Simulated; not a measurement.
A first try at a convergence test of the plane-wave cutoff of CdIn3, space group Fm-3m, using the program through its Python package.

Script `run_ecut.py`:
```python
# -*- coding: utf-8 -*-
'''Convergence of CdIn3 with the plane-wave cutoff.'''

import dft


def main():
    structure = (
        dft.Lattice.from_parameters(5.268712, 5.268712, 5.268712, alpha=60.0, beta=60.0, gamma=60.0)
        .atom('Cd', (0.0, 0.0, 0.0))
        .atom('In', (0.25, 0.25, 0.25))
        .atom('In', (0.75, 0.75, 0.75))
        .atom('In', (0.5, 0.5, 0.5))
    )

    base = (
        structure.calculation()
        .kpoints(6)
        .occupations('fermi_dirac', width=0.1)
        .functional('r2scan')
    )

    rows = []
    for value in [300, 375, 450, 525]:
        r = base.basis(value).run(threads=1).report()
        rows.append((value, r['free_energy_ev'] / len(r['lattice']['sites']), r['n_iterations'], r['n_pw']))

    print(' cutoff (eV)   F/atom (eV)    iterations   plane waves')
    for row in rows:
        print(f'{str(row[0]):>12s}  {row[1]:12.5f}  {row[2]:12d}  {row[3]:12d}')

    # differences from the last row
    for row in rows[:-1]:
        shift = 1000 * (row[1] - rows[-1][1])
        print(f'{row[0]}: {shift:+.2f} meV/atom' + ('  (within 5 meV)' if abs(shift) < 5 else ''))


if __name__ == '__main__':
    main()
```

```console
$ python run_ecut.py
DeckWarning: basis.ecutwfc = 300 eV is below the records' recommended 500 eV, and the density's cutoff is lower with it unless basis.ecutrho_ratio is high enough to keep the records' density cutoff: compare with a run at a higher cutoff
Traceback (most recent call last):
  File "run_ecut.py", line 39, in <module>
    main()
    ~~~~^^
  File "run_ecut.py", line 25, in main
    r = base.basis(value).run(threads=1).report()
TypeError: 'dict' object is not callable
```
(Warnings from the package without file and line.)

Why does it end like this?

The fault: report is a dict, not a method. The correction:

```diff
--- before
+++ after
@@ -24,3 +24,3 @@
     for value in [300, 375, 450, 525]:
-        r = base.basis(value).run(threads=1).report()
+        r = base.basis(value).run(threads=1).report
         rows.append((value, r['free_energy_ev'] / len(r['lattice']['sites']), r['n_iterations'], r['n_pw']))
```

With that change:

```console
$ python run_ecut.py
DeckWarning: basis.ecutwfc = 300 eV is below the records' recommended 500 eV, and the density's cutoff is lower with it unless basis.ecutrho_ratio is high enough to keep the records' density cutoff: compare with a run at a higher cutoff
DeckWarning: basis.ecutwfc = 375 eV is below the records' recommended 500 eV, and the density's cutoff is lower with it unless basis.ecutrho_ratio is high enough to keep the records' density cutoff: compare with a run at a higher cutoff
DeckWarning: basis.ecutwfc = 450 eV is below the records' recommended 500 eV, and the density's cutoff is lower with it unless basis.ecutrho_ratio is high enough to keep the records' density cutoff: compare with a run at a higher cutoff
 cutoff (eV)   F/atom (eV)    iterations   plane waves
         300   -6275.74986             7          1243
         375   -6275.83018             7          1687
         450   -6275.83387             7          2229
         525   -6275.83574             7          2741
300: +85.88 meV/atom
375: +5.56 meV/atom
450: +1.87 meV/atom  (within 5 meV)
```
(Warnings from the package without file and line.)

Reading the output:
- The mesh is modest for a metal, so energies can be off by several to tens of meV an atom and pressures by half a GPa or more; differences at equal mesh fare better.
- This cell is a computed structure, which may not be the phase found in nature.
- Shifts are counted from the last row, which is itself no proven limit.
- It ran for 19 s on 1 thread of Arm Neoverse V2 (shared host), peak memory 0.61 GiB.
